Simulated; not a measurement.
# N on a HfN(100) slab cut from the Fm-3m phase: a line through an energy map

Aim: follow the energy of N on a HfN(100) slab cut from the Fm-3m phase (6 atoms of substrate and one adsorbate in a 1 × 1 cell) along one coordinate, height of N7 above the plane of N6, with the other held at position of N7 along the diagonal of the surface cell, from above N6 = 1.13 Å.

Method: DFT PBEsol, scalar-relativistic, plane waves, PAW.

1 further run of the same task is left out (set aside as unsound or not needed). Runs told in other sessions of the task aren't counted.

**1. Starting point**

The structure is monoclinic, space group Cm (No. 8). Conventional cell: a = 4.502 Å, b = 4.502 Å, c = 21.547 Å, α = 90.00°, β = 90.00°, γ = 90.00°. Hf (site symmetry m) is surrounded by 5 N at 2.17 to 2.25 Å. Around N (site symmetry m) lie 5 Hf at 2.21 to 2.25 Å. Hf (site symmetry m) is surrounded by 6 N at 2.21 to 2.33 Å. N (site symmetry m) is surrounded by 6 Hf at 2.17 to 2.25 Å. Hf (site symmetry m) is surrounded by 6 N at 2.17 to 2.26 Å. N (site symmetry m) has 1 N at 2.03 Å and 5 Hf at 2.26 to 2.33 Å in its first shell of neighbours. N (site symmetry m) has 1 N at 2.03 Å and 1 Hf at 2.21 Å in its first shell of neighbours.

Coordinates:

```cif
data_structure
_symmetry_space_group_name_H-M 'Cm'
_symmetry_Int_Tables_number 8
_cell_length_a 4.5017
_cell_length_b 4.5017
_cell_length_c 21.5465
_cell_angle_alpha 90.000
_cell_angle_beta 90.000
_cell_angle_gamma 90.000
_cell_volume 436.65
loop_
_atom_site_label
_atom_site_type_symbol
_atom_site_symmetry_multiplicity
_atom_site_Wyckoff_symbol
_atom_site_fract_x
_atom_site_fract_y
_atom_site_fract_z
_atom_site_occupancy
Hf1 Hf 2 a 0.50000 0.00000 0.18564 1
N1 N 2 a 0.00000 0.00000 0.18564 1
Hf2 Hf 2 a 0.00000 0.00000 0.28837 1
N2 N 2 a 0.50000 0.00000 0.28628 1
Hf3 Hf 2 a 0.50000 0.00000 0.38691 1
N3 N 2 a 0.00000 0.00000 0.39665 1
N4 N 2 a 0.25000 0.00000 0.47509 1
```

This is the geometry of the first run shown, built on a cell relaxed beforehand with the same method.

**2. The scan**

Atoms count from 1 in the order of the input.

N is moved along a line over the surface and along the normal, above a rigid substrate.

The axes are (1) position of N7 along the diagonal of the surface cell, from above N6: 8 values from 0.00 to 3.94 Å, periodic; (2) height of N7 above the plane of N6: 8 values from 0.97 to 4.01 Å.

Nothing else is relaxed. Points are written as (first, second).

**3. The run at (1.13 Å, 1.69 Å)**

A dipole layer in the vacuum cancels the field that periodic copies would set up if the slab's two faces differ.

Input file input.yaml:

```yaml
crystal:
  lattice:
    - [3.1832060685, 0.0, 0.0]
    - [0.0, 3.1832060685, 0.0]
    - [0.0, 0.0, 21.5465394234]
  atoms:
    - { symbol: Hf, position: [0.5, 0.5, 0.1856446607] }
    - { symbol: "N", position: [0.0, 0.0, 0.1856446607] }
    - { symbol: Hf, position: [0.0, 0.0, 0.2883707341] }
    - { symbol: "N", position: [0.5, 0.5, 0.2862821398] }
    - { symbol: Hf, position: [0.5, 0.5, 0.3869148661] }
    - { symbol: "N", position: [0.0, 0.0, 0.3966548528] }
    - { symbol: "N", position: [0.25, 0.25, 0.4750897219], spin: 3.0 }
basis:
  ecutwfc: 420
kpoints:
  mp_grid: { grid: [8, 8, 1] }
hamiltonian:
  xc: pbesol
  pseudopotentials: { kind: paw, paw: { folder: soft_1 } }
scf:
  occupations: { method: gaussian, width: 0.1 }
output:
  forces: true
  eigenvalues: true
  populations: true
magnetization:
  spin_polarized: true
efield:
  axis: 3
  dipole_correction: true
  ramp_width: 0.04
```

Run with:

```
$ dft run input.yaml --threads 1 --pin off --max-ram 3072MiB --backend cpu --events-out ev --progress --plain --runs-dir out
```

What it wrote, shortened:

```text
Warning: <dir> the record states the generating functional pbe (its physics header spells it `PBE`), which answers neither for hamiltonian.xc's functional nor for the pbesol family's — results may be inconsistent (PPs are generated against a specific XC)
[...]
Warning: RAYON_NUM_THREADS=1 ignored (pool sized by the plan → 1); use --threads N
[...]
Pseudopotentials: kind: paw
Pseudopotential: Hf, paw, valence charge 26, recommended cutoff 420 eV (normal), <dir>
Pseudopotential: N, paw, valence charge 5, recommended cutoff 420 eV (normal), <dir>
Functional definition: PBEsol
[...]
Crystal: 7 atoms, lattice volume = 218.327 Å³
Basis set: ecut = 420 eV, 4281 PW (Γ), exchange–correlation on 48×48×300 points (8 copies of the dense FFT grid, shifted against one another)
Bands: 61, of which v1, the nominal top of the filled ones, is band 49 counted from 1 (48 counted from 0)
Symmetry: 2 space group operations
k-points: 21 of 64 (time reversal used)
[...]
Starting moments: Σ|m| = 3 μB on 1 of 7 sites
[...]
SCF iter   1: F=—  HF=-48321.381519 eV  |F-HF|=—  |Δ(HF+E_count)|=         —  Δρ=4.49e-2 (↑4.49e-2 ↓4.46e-2)  dr2=2.85e1  dr2_m=3.20e-1  M=2.138 μB ∫|m|=2.232 μB  β_m=1.00  ethr=3.10e-3  p=-0.000 e·Å  D=-9.69e-8 V/Å  ΔV_dip=0.00 eV  dr2_dipole=1.84e0  V_vac-E_F(+/−)=7.22/7.22 eV  [...]
spin=Collinear: LDOS preconditioning applied to the charge; magnetization (m = ρ↑ − ρ↓) channel mixes plain (no charge-response kernel on spin).
[...]
density mixer auto → msr1: a metal under ldos (density of states about μ 0.82 of a free-electron gas's, 52 screened modes)
[...]
SCF iter  20: F=-48315.171566 eV  HF=-48315.171566 eV  |F-HF|=3.68e-9  |Δ(HF+E_count)|=   3.73e-9  Δρ=5.14e-7 (↑5.14e-7 ↓4.95e-7)  dr2=3.03e-9  dr2_m=1.13e-10  M=-0.448 μB ∫|m|=0.907 μB  ethr=3.72e-12  p=-0.251 e·Å  D=-2.08e-1 V/Å  ΔV_dip=4.48 eV  dr2_dipole=3.11e-11  [...]
WARN: efield: at this solve's end the planar-averaged density reaches 1.16e-5 e/Å³ inside the ramp window [0.7640, 0.8968] (bound 1e-5 e/Å³), and -4.94e-6 e/Å³ on another of its planes; by the running means of the window's planes the mean density over a ramp is at most 1.00e-5 e/Å³, which [...]
SCF converged after 20 iterations
Magnetization: -0.4482 μB (48.7759 up, 49.2241 down)
Absolute magnetization: 0.9092 μB (∫|ρ↑−ρ↓|, with the PAW one-centre terms)
Spin contamination: 0.2110 ħ² per cell (⟨S²⟩ above its minimum at these occupations)
[...]
Free energy (F): -48315.171566 eV
[...]
E sigma→0 (E₀):  -48315.163619 eV
Entropy (-TS):   -0.015894 eV (-2.271 meV/atom)
Fermi energy:    3.881903 eV
Dipole field:    D = -0.207729 V/Å  (p = -0.250636 e·Å, saw-weighted, corrected)
Work function:   Φ+ = 7.1719 eV   Φ− = 2.6960 eV
Levels:          The Fermi level and band energies are counted from a zero that moves with the ramp; work functions are not
[...]
--- Forces (eV/Å), atoms counted from 1 ---
  atom   1  Hf    -0.00822145    -0.00822145     1.16324782
  atom   2  N     -0.10351130    -0.10351130    -1.15531578
  atom   3  Hf     0.26619948     0.26619948     0.16654097
  atom   4  N     -0.04929774    -0.04929774    -1.14232235
  atom   5  Hf     0.11371320     0.11371320     4.66797840
  atom   6  N      0.29057647     0.29057647    -0.65215738
  atom   7  N     -0.50945392    -0.50945392    -3.04794680
[...]
--- Band table (eV; the first three rows and the last of 42) ---
[...]
--- Löwdin populations: 7 sites ---
  site symbol       q [e]    m [muB]
     0     Hf     25.2199     0.0902
     1      N      5.6947     0.0019
     2     Hf     25.3797     0.0456
     3      N      5.5911     0.0091
     4     Hf     25.1493     0.0805
     5      N      5.5115    -0.0327
     6      N      5.2181    -0.6552
  spilling = 0.002406 (of n_electrons = 98.000000)
```

Wall time 3.7 min (1 thread of Intel Xeon at 2.50GHz (Skylake/Cascade Lake), shared host); peak memory 0.71 GiB.

Read from this run: work function 7.17 eV (top face), 2.70 eV (bottom face); dipole along +c -0.251 e·Å per cell.

**4. The run at (1.13 Å, 2.05 Å)**

Edit input.yaml of step 3 so:

```diff
@@ -12,3 +12,3 @@
     - { symbol: "N", position: [0.0, 0.0, 0.3966548528] }
-    - { symbol: "N", position: [0.25, 0.25, 0.4750897219], spin: 3.0 }
+    - { symbol: "N", position: [0.25, 0.25, 0.4917977414], spin: 3.0 }
 basis:
```

Run with:

```
$ dft run input.yaml --threads 1 --pin off --max-ram 3072MiB --backend cpu --events-out ev --progress --plain --runs-dir out
```

What it wrote, shortened:

```text
Warning: <dir> the record states the generating functional pbe (its physics header spells it `PBE`), which answers neither for hamiltonian.xc's functional nor for the pbesol family's — results may be inconsistent (PPs are generated against a specific XC)
[...]
Warning: RAYON_NUM_THREADS=1 ignored (pool sized by the plan → 1); use --threads N
[...]
Pseudopotentials: kind: paw
Pseudopotential: Hf, paw, valence charge 26, recommended cutoff 420 eV (normal), <dir>
Pseudopotential: N, paw, valence charge 5, recommended cutoff 420 eV (normal), <dir>
Functional definition: PBEsol
[...]
Crystal: 7 atoms, lattice volume = 218.327 Å³
Basis set: ecut = 420 eV, 4281 PW (Γ), exchange–correlation on 48×48×300 points (8 copies of the dense FFT grid, shifted against one another)
Bands: 61, of which v1, the nominal top of the filled ones, is band 49 counted from 1 (48 counted from 0)
Symmetry: 2 space group operations
k-points: 21 of 64 (time reversal used)
[...]
Starting moments: Σ|m| = 3 μB on 1 of 7 sites
[...]
WARN: efield: at this solve's end the planar-averaged density reaches 1.44e-5 e/Å³ inside the ramp window [0.7723, 0.9051] (bound 1e-5 e/Å³), and -6.38e-6 e/Å³ on another of its planes; by the running means of the window's planes the mean density over a ramp is at most 1.21e-5 e/Å³, which [...]
Spin contamination: 0.1737 ħ² per cell (⟨S²⟩ above its minimum at these occupations)
[...]
Free energy (F): -48314.693736 eV
[...]
E sigma→0 (E₀):  -48314.682121 eV
Entropy (-TS):   -0.023230 eV (-3.319 meV/atom)
Fermi energy:    4.046273 eV
Dipole field:    D = -0.188952 V/Å  (p = -0.227980 e·Å, saw-weighted, corrected)
Work function:   Φ+ = 6.7738 eV   Φ− = 2.7025 eV
Levels:          The Fermi level and band energies are counted from a zero that moves with the ramp; work functions are not
[...]
--- Forces (eV/Å), atoms counted from 1 ---
  atom   1  Hf    -0.05789006    -0.05789006     1.18180480
  atom   2  N      0.02560829     0.02560829    -1.24431535
  atom   3  Hf    -0.01662459    -0.01662459    -0.01182763
  atom   4  N     -0.02533998    -0.02533998    -0.54900907
  atom   5  Hf    -0.08177875    -0.08177875     3.18035989
  atom   6  N     -0.34981624    -0.34981624    -1.87979827
  atom   7  N      0.50583424     0.50583424    -0.67724081
[...]
--- Band table (eV; the first three rows and the last of 42) ---
[...]
--- Löwdin populations: 7 sites ---
  site symbol       q [e]    m [muB]
     0     Hf     25.2185     0.0385
     1      N      5.6974    -0.0059
     2     Hf     25.3753     0.0115
     3      N      5.5799     0.0125
     4     Hf     25.1244    -0.0451
     5      N      5.5978     0.0857
     6      N      5.1750     2.3405
  spilling = 0.002365 (of n_electrons = 98.000000)
```

It took 2.9 min on 1 thread of Intel Xeon at 2.50GHz (Skylake/Cascade Lake), shared host; peak memory 0.71 GiB.

Read from this run: work function 6.77 eV (top face), 2.70 eV (bottom face); dipole along +c -0.228 e·Å per cell.

**5. The run at (1.13 Å, 2.41 Å)**

Edit input.yaml of step 4 so:

```diff
@@ -12,3 +12,3 @@
     - { symbol: "N", position: [0.0, 0.0, 0.3966548528] }
-    - { symbol: "N", position: [0.25, 0.25, 0.4917977414], spin: 3.0 }
+    - { symbol: "N", position: [0.25, 0.25, 0.5085057609], spin: 3.0 }
 basis:
```

Run with:

```
$ dft run input.yaml --threads 1 --pin off --max-ram 3072MiB --backend cpu --events-out ev --progress --plain --runs-dir out
```

What it wrote, shortened:

```text
[...]
SCF converged after 22 iterations
an eigenvalue changed by more than its tolerance at an iteration that met the thresholds in force, so the SCF went on 2 times, its first undamped step at iteration 18: the last check found none over its tolerance
Magnetization: 2.6065 μB (50.3033 up, 47.6967 down)
Absolute magnetization: 2.8036 μB (∫|ρ↑−ρ↓|, with the PAW one-centre terms)
Spin contamination: 0.1867 ħ² per cell (⟨S²⟩ above its minimum at these occupations)
[...]
Free energy (F): -48314.451797 eV
[...]
E sigma→0 (E₀):  -48314.441961 eV
Entropy (-TS):   -0.019672 eV (-2.810 meV/atom)
Fermi energy:    4.262296 eV
Dipole field:    D = -0.158803 V/Å  (p = -0.191604 e·Å, saw-weighted, corrected)
Work function:   Φ+ = 6.1894 eV   Φ− = 2.7676 eV
Levels:          The Fermi level and band energies are counted from a zero that moves with the ramp; work functions are not
Vacuum region:   at the solve's end the planar-averaged density reaches 1.81e-5 e/Å³ inside the ramp window [0.7807, 0.9135] (bound 1e-5 e/Å³)
[...]
--- Forces (eV/Å), atoms counted from 1 ---
  atom   1  Hf    -0.01656440    -0.01656440     1.30428059
  atom   2  N      0.00498398     0.00498398    -1.31744251
  atom   3  Hf    -0.01017067    -0.01017067     0.02003020
  atom   4  N     -0.00705467    -0.00705467    -0.32940466
  atom   5  Hf    -0.09357209    -0.09357209     2.19405658
  atom   6  N     -0.15263355    -0.15263355    -1.22551578
  atom   7  N      0.27501050     0.27501050    -0.64595952
[...]
--- Band table (eV; the first three rows and the last of 42) ---
[...]
--- Löwdin populations: 7 sites ---
  site symbol       q [e]    m [muB]
     0     Hf     25.2143    -0.0223
     1      N      5.6978    -0.0015
     2     Hf     25.3819     0.0043
     3      N      5.5745     0.0049
     4     Hf     25.1307    -0.0482
     5      N      5.6349     0.0588
     6      N      5.1386     2.6203
  spilling = 0.002320 (of n_electrons = 98.000000)
```

It took 4.1 min on 1 thread of Intel Xeon at 2.50GHz (Skylake/Cascade Lake), shared host; peak memory 0.71 GiB.

This gives work function 6.19 eV (top face), 2.77 eV (bottom face); dipole along +c -0.192 e·Å per cell.

(Part 1 of 2 ends here.)
